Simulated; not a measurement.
# DyRuC: a trial structure relaxed, part 2 of 2

Where does this trial cell of DyRuC go when cell and atoms are let free?

DFT PBE, scalar-relativistic, plane waves, PAW; 4f electrons in the core of a trivalent norm-conserving potential.

### Step 4. Spin check on a coarse mesh

File input.yaml:

```yaml
crystal:
  lattice:
    - [3.4820608264, 0.0, 0.0]
    - [-1.7410304132, 3.0155531332, 0.0]
    - [0.0, 0.0, 4.4940392362]
  atoms:
    - { symbol: Dy, position: [0.0, 0.0, 0.5] }
    - { symbol: Ru, position: [0.3333333333, 0.6666666667, 0.0], spin: 1.0 }
    - { symbol: C, position: [0.6666666667, 0.3333333333, 0.0] }
basis:
  ecutwfc: 630
kpoints:
  mp_grid: { grid: [6, 6, 4] }
hamiltonian:
  xc: pbe
  pseudopotentials:
    kind: paw
    paw: { Dy: "pseudopotentials/pbe/nc/lanthanide_3plus/Dy.nc.paw" }
scf:
  occupations: { method: gaussian, width: 0.1 }
  lower_state_search: "off"
output:
  forces: true
  stress: true
  eigenvalues: true
  populations: true
magnetization:
  spin_polarized: true
```

The run is started by

```
dft run input.yaml --threads 1 --pin off --max-ram 2560MiB --backend cpu --events-out ev --progress --plain --runs-dir out
```

Standard output (excerpt; [...] marks lines left out):

```text
[...]
SCF converged after 15 iterations
Magnetization: 0.0000 μB (15.5000 up, 15.5000 down)
Absolute magnetization: 0.0000 μB (∫|ρ↑−ρ↓|, with the PAW one-centre terms)
Spin contamination: 0.0000 ħ² per cell (⟨S²⟩ above its minimum at these occupations)
Per-site moments (μB) at R_I (Å): [(3.6533531534955683e-6, 1.2437186045096147), (9.710886184883964e-7, 0.8292771116279425), (-1.0267702923261994e-7, 0.8292771116279425)]
Free energy (F): -7310.871568 eV
[...]
E sigma→0 (E₀):  -7310.863782 eV
Entropy (-TS):   -0.015571 eV (-5.190 meV/atom)
Fermi energy:    15.663911 eV
[...]
--- Forces (eV/Å), atoms counted from 1 ---
  atom   1  Dy     0.00000000    -0.00000000     0.00000000
  atom   2  Ru     0.00000000    -0.00000000     0.00000000
  atom   3  C      0.00000000    -0.00000000     0.00000000
[...]
--- Stress (GPa, compression-positive) ---
       -0.603353       0.000000       0.000000
        0.000000      -0.603353       0.000000
        0.000000       0.000000       0.471242
  P = ⅓ Tr σ = -0.2452 GPa (-2.452 kbar)
--- Band table (eV; the first three rows and the last of 42) ---
  k-point 0 ↑: bands = ["-57.3793", "-31.8254", "-27.5944", "-27.5944", "-27.0581", "-7.6974", "-7.3686", "-7.3686", "3.1919", "9.6518", "9.6518", "11.0577", "13.0079", "13.7244", "13.7244", "16.4813", "17.4192", "17.4192", "18.2976", "20.0797"]
[...]
--- Löwdin populations: 3 sites ---
  site symbol       q [e]    m [muB]
     0     Dy     10.6989     0.0000
     1     Ru     15.6590     0.0000
     2      C      4.5355     0.0000
  spilling = 0.003439 (of n_electrons = 31.000000)
```

It took 14 s on 1 thread of Intel Xeon at 2.70GHz, shared host; peak memory 0.41 GiB.

By site:

| atom | Löwdin electrons |
| --- | --- |
| Dy1 | 10.70 |
| Ru2 | 15.66 |
| C3 | 4.54 |

The same cell is solved with trial moments on Ru. The largest site moment that stays is 0.00 μB and the cell's total 0.00 μB. The workflow keeps spin only above 0.25 μB on a site, so the next run goes without spin.

### Step 5. Full relaxation

The end of the coarse run is made exact in the group found at a tolerance of 0.06 Å and reduced to its primitive cell.

File input.yaml:

```yaml
crystal:
  lattice:
    - [3.4820608264, 0.0, 0.0]
    - [-1.7410304132, 3.0155531332, 0.0]
    - [0.0, 0.0, 4.4940392362]
  atoms:
    - { symbol: Dy, position: [0.0, 0.0, 0.5] }
    - { symbol: Ru, position: [0.3333333333, 0.6666666667, 0.0] }
    - { symbol: C, position: [0.6666666667, 0.3333333333, 0.0] }
basis:
  ecutwfc: 630
kpoints:
  mp_grid: { grid: [18, 18, 10] }
hamiltonian:
  xc: pbe
  pseudopotentials:
    kind: paw
    paw: { Dy: "pseudopotentials/pbe/nc/lanthanide_3plus/Dy.nc.paw" }
scf:
  occupations: { method: gaussian, width: 0.1 }
output:
  forces: true
  stress: true
  eigenvalues: true
relax:
  adjacent_minimum: "off"
  f_tol: 0.01
  max_steps: 80
  cell: { stress_tol: 0.05 }
```

The run is started by

```
dft run input.yaml --threads 1 --pin off --max-ram 2560MiB --backend cpu --events-out ev --progress --plain --runs-dir out
```

Standard output:

```text
Warning: RAYON_NUM_THREADS=1 ignored (pool sized by the plan → 1); use --threads N
Dy: read from a norm-conserving record beside PAW files; such a site has no one-centre terms, and under a hybrid no exact exchange with its core (scaled_semilocal), whatever hamiltonian.pseudopotentials.frozen_core_exchange says
[... 10 set-up lines as earlier in the session ...]
Crystal: 3 atoms, lattice volume = 47.189 Å³
Basis set: ecut = 630 eV, 1693 PW (Γ), exchange–correlation on 60×60×80 points (8 copies of the dense FFT grid, shifted against one another)
Bands: 20, of which v1, the nominal top of the filled ones, is band 16 counted from 1 (15 counted from 0)
[... 2 set-up lines as earlier in the session ...]
k-points: 222 of 3240 (time reversal used)
[... 9 set-up lines as earlier in the session ...]
SCF iter   1: F=—  HF=-7316.023321 eV  |F-HF|=—  |Δ(HF+E_count)|=         —  Δρ=2.10e-1  dr2=3.93e1  ethr=3.10e-3  ⟨swp⟩=6.0  Hψ=20387  notcnv=0
preconditioner: auto → Kerker (q_TF=auto, 2.544 Å⁻¹)  [metal: Δε(μ)=0.002 eV  Ē_g=6.313 eV  σ=0.100 eV  W_gap=0.01  n_scr=20 (ndim 8)  ℏωp=20.9 eV  f_vac=0.000  D(μ)=2.61/eV (n_scr^D=22)]
SCF iter   2: F=—  HF=-7311.621560 eV  |F-HF|=—  |Δ(HF+E_count)|=    4.40e0  Δρ=7.99e-2  dr2=5.35e0  ethr=3.10e-3  ⟨swp⟩=3.2  Hψ=12265  notcnv=0  defer=2
SCF iter   3: F=—  HF=-7310.923481 eV  |F-HF|=—  |Δ(HF+E_count)|=   6.98e-1  Δρ=1.21e-2  dr2=4.57e-2  ethr=3.10e-3  ⟨swp⟩=3.7  Hψ=10854  notcnv=0  defer=17
SCF iter   4: F=—  HF=-7310.925996 eV  |F-HF|=—  |Δ(HF+E_count)|=   2.52e-3  Δρ=3.01e-3  dr2=5.03e-3  ethr=1.47e-4  ⟨swp⟩=2.5  Hψ=9076  notcnv=0  defer=22
SCF iter   5: F=—  HF=-7310.925626 eV  |F-HF|=—  |Δ(HF+E_count)|=   3.70e-4  Δρ=1.34e-3  dr2=1.02e-3  ethr=1.62e-5  ⟨swp⟩=2.3  Hψ=6556  notcnv=0  defer=22
SCF iter   6: F=—  HF=-7310.925582 eV  |F-HF|=—  |Δ(HF+E_count)|=   4.41e-5  Δρ=2.95e-4  dr2=8.32e-5  ethr=3.28e-6  ⟨swp⟩=2.9  Hψ=8484  notcnv=0  defer=22
SCF iter   7: F=—  HF=-7310.925585 eV  |F-HF|=—  |Δ(HF+E_count)|=   3.84e-6  Δρ=8.16e-5  dr2=5.24e-6  ethr=2.68e-7  ⟨swp⟩=2.2  Hψ=6594  notcnv=0  defer=22
SCF iter   8: F=—  HF=-7310.925585 eV  |F-HF|=—  |Δ(HF+E_count)|=   1.14e-8  Δρ=2.62e-5  dr2=4.42e-7  ethr=1.69e-8  ⟨swp⟩=2.6  Hψ=7491  notcnv=0  defer=22
SCF iter   9: F=-7310.925585 eV  HF=-7310.925585 eV  |F-HF|=9.01e-9  |Δ(HF+E_count)|=   5.59e-8  Δρ=6.11e-6  dr2=2.72e-8  ethr=3.23e-10  ⟨swp⟩=10.0  Hψ=26335  notcnv=0
SCF 1 converged in 9 iterations: F = -7310.925585 eV  dr2 = 2.72e-8
relax step   1: F+E_penalty+E_count = -7310.92558534 eV  Δ(F+E_penalty+E_count) = +0.000e0 eV  max|allowed force component| = 3.084e-17 eV/Å  Δτ_max = 0.0000 Å  P = -0.405 GPa  Ω = 47.189 Å³  (9 SCF iters, dr2 threshold 1.00e-7 eV, accepted)
Crystal: 3 atoms, lattice volume = 46.513 Å³
Basis set: ecut = 630 eV, 1657 PW (Γ), exchange–correlation on 60×60×80 points (8 copies of the dense FFT grid, shifted against one another)
[... 2 set-up lines as earlier in the session ...]
iter 1 solved again at ethr=1.32e-5 eV; its pass at ethr=3.10e-3 eV (dr2=4.09e-3 eV) is discarded
SCF iter   1: F=—  HF=-7310.928045 eV  |F-HF|=—  |Δ(HF+E_count)|=         —  Δρ=2.24e-3  dr2=2.91e-3  ethr=1.32e-5  ⟨swp⟩=3.0  Hψ=31417  notcnv=0
preconditioner: auto → Kerker (q_TF=auto, 2.550 Å⁻¹)  [metal: Δε(μ)=0.003 eV  Ē_g=12.099 eV  σ=0.100 eV  W_gap=0.02  n_scr=20 (ndim 8)  ℏωp=25.0 eV  f_vac=0.000  D(μ)=1.80/eV (n_scr^D=20)]
SCF iter   2: F=—  HF=-7310.927628 eV  |F-HF|=—  |Δ(HF+E_count)|=   4.17e-4  Δρ=1.11e-3  dr2=7.31e-4  ethr=9.39e-6  ⟨swp⟩=1.8  Hψ=5033  notcnv=0
SCF iter   3: F=—  HF=-7310.927479 eV  |F-HF|=—  |Δ(HF+E_count)|=   1.50e-4  Δρ=2.08e-4  dr2=2.91e-5  ethr=2.36e-6  ⟨swp⟩=2.5  Hψ=6389  notcnv=0
SCF iter   4: F=—  HF=-7310.927479 eV  |F-HF|=—  |Δ(HF+E_count)|=   2.97e-7  Δρ=7.01e-5  dr2=3.01e-6  ethr=9.39e-8  ⟨swp⟩=3.1  Hψ=8684  notcnv=0
SCF iter   5: F=—  HF=-7310.927479 eV  |F-HF|=—  |Δ(HF+E_count)|=   2.90e-7  Δρ=2.00e-5  dr2=3.07e-7  ethr=9.71e-9  ⟨swp⟩=2.5  Hψ=7130  notcnv=0
SCF iter   6: F=-7310.927479 eV  HF=-7310.927479 eV  |F-HF|=7.45e-9  |Δ(HF+E_count)|=   1.29e-8  Δρ=5.57e-6  dr2=2.33e-8  ethr=9.68e-10  ⟨swp⟩=8.3  Hψ=22075  notcnv=0
SCF 2 converged in 6 iterations: F = -7310.927479 eV  dr2 = 2.33e-8
relax step   2: F+E_penalty+E_count = -7310.92747858 eV  Δ(F+E_penalty+E_count) = -1.893e-3 eV  max|allowed force component| = 9.869e-17 eV/Å  Δτ_max = 0.0000 Å  P = +1.374 GPa  Ω = 46.513 Å³  energy of the carried Pulay correction = +3.523e-4 eV  (6 SCF iters, dr2 threshold 3.00e-7 eV, accepted)
Crystal: 3 atoms, lattice volume = 46.983 Å³
Basis set: ecut = 630 eV, 1681 PW (Γ), exchange–correlation on 60×60×80 points (8 copies of the dense FFT grid, shifted against one another)
iter 1 solved again at ethr=4.80e-5 eV; its pass at ethr=3.10e-3 eV (dr2=1.49e-2 eV) is discarded
SCF iter   1: F=—  HF=-7310.930295 eV  |F-HF|=—  |Δ(HF+E_count)|=         —  Δρ=4.03e-3  dr2=1.46e-2  ethr=4.80e-5  ⟨swp⟩=2.3  Hψ=28779  notcnv=0
preconditioner: auto → Kerker (q_TF=auto, 2.546 Å⁻¹)  [metal: Δε(μ)=0.017 eV  Ē_g=12.039 eV  σ=0.100 eV  W_gap=0.10  n_scr=20 (ndim 8)  ℏωp=24.8 eV  f_vac=0.000  D(μ)=1.94/eV (n_scr^D=20)]
SCF iter   2: F=—  HF=-7310.928555 eV  |F-HF|=—  |Δ(HF+E_count)|=   1.74e-3  Δρ=1.90e-3  dr2=3.47e-3  ethr=4.70e-5  ⟨swp⟩=1.1  Hψ=4529  notcnv=0
SCF iter   3: F=—  HF=-7310.928366 eV  |F-HF|=—  |Δ(HF+E_count)|=   1.89e-4  Δρ=8.93e-4  dr2=4.32e-4  ethr=1.12e-5  ⟨swp⟩=2.0  Hψ=6103  notcnv=0
SCF iter   4: F=—  HF=-7310.928325 eV  |F-HF|=—  |Δ(HF+E_count)|=   4.12e-5  Δρ=4.48e-4  dr2=1.58e-4  ethr=1.39e-6  ⟨swp⟩=2.8  Hψ=7572  notcnv=0
SCF iter   5: F=—  HF=-7310.928320 eV  |F-HF|=—  |Δ(HF+E_count)|=   5.02e-6  Δρ=3.03e-4  dr2=7.03e-5  ethr=5.10e-7  ⟨swp⟩=1.6  Hψ=5010  notcnv=0
SCF iter   6: F=—  HF=-7310.928311 eV  |F-HF|=—  |Δ(HF+E_count)|=   8.69e-6  Δρ=7.91e-5  dr2=4.85e-6  ethr=2.27e-7  ⟨swp⟩=2.0  Hψ=5528  notcnv=0
SCF iter   7: F=-7310.928311 eV  HF=-7310.928311 eV  |F-HF|=8.14e-8  |Δ(HF+E_count)|=   6.09e-7  Δρ=1.14e-5  dr2=9.97e-8  ethr=9.68e-10  ⟨swp⟩=7.5  Hψ=26826  notcnv=0
SCF 3 converged in 7 iterations: F = -7310.928311 eV  dr2 = 9.97e-8
relax step   3: F+E_penalty+E_count = -7310.92831071 eV  Δ(F+E_penalty+E_count) = -8.321e-4 eV  max|allowed force component| = 9.252e-17 eV/Å  Δτ_max = 0.0000 Å  P = -0.581 GPa  Ω = 46.983 Å³  energy of the carried Pulay correction = +1.212e-4 eV  (7 SCF iters, dr2 threshold 3.00e-7 eV, accepted)
Crystal: 3 atoms, lattice volume = 46.874 Å³
iter 1 solved again at ethr=8.07e-6 eV; its pass at ethr=3.10e-3 eV (dr2=2.50e-3 eV) is discarded
SCF iter   1: F=—  HF=-7310.929340 eV  |F-HF|=—  |Δ(HF+E_count)|=         —  Δρ=1.59e-3  dr2=2.32e-3  ethr=8.07e-6  ⟨swp⟩=3.0  Hψ=27962  notcnv=0
preconditioner: auto → Kerker (q_TF=auto, 2.547 Å⁻¹)  [metal: Δε(μ)=0.004 eV  Ē_g=12.061 eV  σ=0.100 eV  W_gap=0.02  n_scr=20 (ndim 8)  ℏωp=24.9 eV  f_vac=0.000  D(μ)=1.84/eV (n_scr^D=20)]
SCF iter   2: F=—  HF=-7310.929065 eV  |F-HF|=—  |Δ(HF+E_count)|=   2.75e-4  Δρ=6.97e-4  dr2=4.87e-4  ethr=7.48e-6  ⟨swp⟩=1.1  Hψ=4496  notcnv=0
SCF iter   3: F=—  HF=-7310.929002 eV  |F-HF|=—  |Δ(HF+E_count)|=   6.32e-5  Δρ=2.02e-4  dr2=2.11e-5  ethr=1.57e-6  ⟨swp⟩=2.2  Hψ=5950  notcnv=0
SCF iter   4: F=—  HF=-7310.929005 eV  |F-HF|=—  |Δ(HF+E_count)|=   3.77e-6  Δρ=1.56e-4  dr2=1.87e-5  ethr=6.81e-8  ⟨swp⟩=3.0  Hψ=8735  notcnv=0
SCF iter   5: F=—  HF=-7310.929003 eV  |F-HF|=—  |Δ(HF+E_count)|=   2.18e-6  Δρ=5.12e-5  dr2=2.23e-6  ethr=6.04e-8  ⟨swp⟩=1.3  Hψ=4645  notcnv=0
SCF iter   6: F=-7310.929003 eV  HF=-7310.929003 eV  |F-HF|=5.17e-9  |Δ(HF+E_count)|=   2.82e-7  Δρ=4.78e-6  dr2=1.78e-8  ethr=9.68e-10  ⟨swp⟩=7.0  Hψ=26840  notcnv=0
SCF 4 converged in 6 iterations: F = -7310.929003 eV  dr2 = 1.78e-8
relax step   4: F+E_penalty+E_count = -7310.92900302 eV  Δ(F+E_penalty+E_count) = -6.923e-4 eV  max|allowed force component| = 1.912e-16 eV/Å  Δτ_max = 0.0000 Å  P = -0.005 GPa  Ω = 46.874 Å³  energy of the carried Pulay correction = +1.717e-4 eV  (6 SCF iters, dr2 threshold 3.00e-7 eV, accepted)
Initial wavefunctions: pseudopotential atomic-orbital guess (no wavefunctions were taken with the density)
iter 1 solved again at ethr=5.06e-8 eV; its pass at ethr=3.10e-3 eV (dr2=1.57e-5 eV) is discarded
SCF iter   1: F=—  HF=-7310.928870 eV  |F-HF|=—  |Δ(HF+E_count)|=         —  Δρ=5.88e-5  dr2=7.63e-8  ethr=5.06e-8  ⟨swp⟩=5.9  Hψ=39696  notcnv=0
preconditioner: auto → Kerker (q_TF=auto, 2.547 Å⁻¹)  [metal: Δε(μ)=0.006 eV  Ē_g=12.060 eV  σ=0.100 eV  W_gap=0.04  n_scr=20 (ndim 8)  ℏωp=24.9 eV  f_vac=0.000  D(μ)=1.86/eV (n_scr^D=20)]
SCF iter   2: F=—  HF=-7310.928880 eV  |F-HF|=—  |Δ(HF+E_count)|=   1.00e-5  Δρ=3.02e-5  dr2=2.62e-8  ethr=2.46e-10  ⟨swp⟩=3.2  Hψ=8852  notcnv=0
SCF iter   3: F=—  HF=-7310.928881 eV  |F-HF|=—  |Δ(HF+E_count)|=   1.62e-6  Δρ=1.55e-6  dr2=1.82e-9  ethr=8.45e-11  ⟨swp⟩=2.5  Hψ=7521  notcnv=0
SCF iter   4: F=—  HF=-7310.928881 eV  |F-HF|=—  |Δ(HF+E_count)|=  2.30e-10  Δρ=7.79e-7  dr2=4.84e-10  ethr=5.86e-12  ⟨swp⟩=2.2  Hψ=6899  notcnv=0
iter 5 did not close the SCF: its close was put off for the readings that it lacked (scf_convergence_deferred on its scf_iter line)
SCF iter   5: F=-7310.928881 eV  HF=-7310.928881 eV  |F-HF|=1.73e-11  |Δ(HF+E_count)|=  3.06e-10  Δρ=2.49e-7  dr2=2.58e-11  ethr=1.56e-12  ⟨swp⟩=2.3  Hψ=7667  notcnv=0
SCF iter   6: F=-7310.928881 eV  HF=-7310.928881 eV  |F-HF|=0.00e0  |Δ(HF+E_count)|=  6.37e-12  Δρ=6.67e-8  dr2=1.81e-12  ethr=1.00e-12  ⟨swp⟩=8.4  Hψ=29309  notcnv=0
SCF 5 converged in 6 iterations: F = -7310.928881 eV  dr2 = 1.81e-12
relax step   5: F+E_penalty+E_count = -7310.92888148 eV  Δ(F+E_penalty+E_count) = +1.215e-4 eV  max|allowed force component| = 1.542e-16 eV/Å  Δτ_max = 0.0000 Å  P = -0.010 GPa  Ω = 46.874 Å³  stress off target by 1.25e-2 GPa  SCF on the basis re-selected at this cell (its energy is not comparable with the rows above)  (6 SCF iters)
basis re-selected at this cell: Δ(F+E_penalty+E_count) = +1.215e-4 eV, ΔP = -0.005 GPa vs the last step (what re-selecting the basis moved, of the pressure what is left beyond the Pulay correction that the steps carried, after the strain that the cell walked since its last selection, with what the two solves' SCF thresholds leave and, on support functions, any second-order correction that the steps lacked; it is no measure of the basis error at this ecutwfc). This SCF's stress stands 1.25e-2 GPa from its target on what of the cell is left free (relax.cell.stress_tol is 5.00e-2 GPa) and its largest allowed force component is 1.54e-16 eV/Å (relax.f_tol is 1.00e-2 eV/Å): within both
SCF converged after 6 iterations
Free energy (F): -7310.928881 eV
Harris-Foulkes:  -7310.928881 eV  (|F-HF|=0.00e0)
Internal energy: -7310.919589 eV  (E = F + TS)
E sigma→0 (E₀):  -7310.924235 eV
Entropy (-TS):   -0.009292 eV (-3.097 meV/atom)
Fermi energy:    15.749196 eV
--- Per-component energies (eV) ---
  E_band       = -216.295608
  E_kinetic    = 891.325544
  E_local      = -2387.315739  (includes V_loc(G=0)·N_el)
  E_nonlocal   = 394.315228
  E_hartree    = 807.098744
  E_xc         = -537.038906
  E_vxc        = -500.578973  (∫ρ·V_xc dr)
  E_paw        = -3559.721838  (= ΣΔE_a)
  E_vpaw       = -228.239202  (= ΣTr[D̂ρ^β])
  E_aug_tail   = 0.000071  (compensation charges beyond the density's cutoff)
  E_ewald      = -2919.582692
  E_smearing   = -0.009292  (= −TS)
  E_closure    = -0.000000  (closes the sum)
  Σ components = -7310.928881   (vs F -7310.928881, Δ=0.00e0)
--- Forces (eV/Å), atoms counted from 1 ---
  atom   1  Dy    -0.00000000     0.00000000    -0.00000000
  atom   2  Ru    -0.00000000     0.00000000    -0.00000000
  atom   3  C     -0.00000000     0.00000000    -0.00000000
  max |Σ_I F_I| component: 8.70e-16 eV/Å
--- Stress (GPa, compression-positive) ---
       -0.012518      -0.000000      -0.000000
       -0.000000      -0.012518       0.000000
       -0.000000       0.000000      -0.005369
  P = ⅓ Tr σ = -0.0101 GPa (-0.101 kbar)
--- Band table (eV; the first three rows and the last of 222) ---
  k-point 0: bands = ["-57.1961", "-31.7373", "-27.3961", "-27.3961", "-26.9136", "-7.5886", "-7.3053", "-7.3053", "3.3780", "9.8747", "9.8747", "11.1500", "13.2308", "13.8336", "13.8336", "16.6661", "17.4584", "17.4584", "18.4632", "20.1603"]
  k-point 1: bands = ["-57.1961", "-31.7377", "-27.3961", "-27.3961", "-26.9127", "-7.5992", "-7.3053", "-7.3053", "3.4277", "9.8620", "9.8620", "11.0836", "13.2662", "13.8112", "13.8112", "16.6853", "17.5112", "17.5112", "18.4980", "20.2305"]
  k-point 2: bands = ["-57.1961", "-31.7388", "-27.3960", "-27.3960", "-26.9104", "-7.6264", "-7.3051", "-7.3051", "3.5610", "9.8301", "9.8301", "10.8954", "13.4002", "13.7469", "13.7469", "16.6661", "17.6927", "17.6927", "18.6468", "20.3543"]
  k-point 221: bands = ["-57.1917", "-31.6854", "-27.4495", "-27.4429", "-26.9057", "-7.7450", "-7.7193", "-7.5303", "4.8405", "10.9501", "10.9630", "12.6883", "12.7381", "13.0518", "13.4412", "15.2883", "16.0047", "16.3561", "19.5617", "20.2102"]
--- Relaxed structure (4 steps of the walk, 4 accepted, 1 SCFs on fresh bases) ---
  F+E_penalty+E_count = -7310.92888148 eV   max|allowed force component| = 1.542e-16 eV/Å   (the final SCF, on the basis selected at the relaxed cell)
  cell:  # Å, volume = 46.8740 Å³
    - [3.4970203629009897, 1.6608421851527996e-18, -4.948787874054984e-34]
    - [-1.7485101814504949, 3.028508471823734, -2.3471040819535087e-34]
    - [-6.387035720042843e-34, -7.185415185048198e-34, 4.425935348205164]
  atoms:
    - { symbol: Dy, position: [5.054121569400585e-34, -4.825473154744374e-34, 0.49999999999999994] }
    - { symbol: Ru, position: [0.33333333333333337, 0.6666666666666667, 0.0] }
    - { symbol: C, position: [0.6666666666666667, 0.33333333333333337, 1.0691058840368783e-50] }
```

Wall time 4.1 min (1 thread of Intel Xeon at 2.70GHz, shared host); peak memory 0.67 GiB.

The steps of the relaxation:

```csv
step,energy from step 1 (eV/cell),largest force component (eV/Å),pressure (GPa),volume (Å³)
1,0.0000,0.0000,-0.40,47.19
2,-0.0019,0.0000,1.37,46.51
3,-0.0027,0.0000,-0.58,46.98
4,-0.0034,0.0000,-0.01,46.87
5,-0.0033,0.0000,-0.01,46.87
```

Step 1 is the start. Step 5 repeats the geometry before it on a plane-wave basis chosen anew for that cell, so its energy need not be comparable with the rows above.

|  | before | after | change |
| --- | --- | --- | --- |
| a (Å) | 3.482 | 3.497 | +0.4 % |
| b (Å) | 3.482 | 3.497 | +0.4 % |
| c (Å) | 4.494 | 4.426 | -1.5 % |
| volume (Å³/atom) | 15.73 | 15.62 | -0.7 % |
| shortest distance (Å) | 2.010 | 2.019 | +0.4 % |
| space group (0.01 Å) | P-6m2 | P-6m2 | same |

The run keeps the 12 symmetry operations of the start, so it could not have lowered the symmetry.

### Step 6. What came out

This closing draws on all 2 parts. Changes of volume or cell count from the first structure of part 1.

```
                              quantity                                                                       value
symmetry at the end (tolerance 0.05 Å)                                                 space group P-6m2 (No. 187)
                     conventional cell  a = 3.497 Å, b = 3.497 Å, c = 4.426 Å, α = 90.00°, β = 90.00°, γ = 120.00°
                                volume                                                               15.62 Å³/atom
              energy over the elements                                                               -0.05 eV/atom
                       gap on the mesh                                                                none (metal)
```

What this shows: The space group P-6m2 (No. 187) is kept, and the volume per atom shrinks by 1.0 % from the first guess. The formation energy of this structure is too near zero to say whether it is bound against the elements. No finished test with a distortion of lower symmetry is shown, so the end may be a saddle point. The runs treat Dy without spin-orbit coupling. The lanthanide's 4f electrons sit in the core of its potential, so it is trivalent by construction and shows no f bands or moments. Other magnetic orders were not searched.

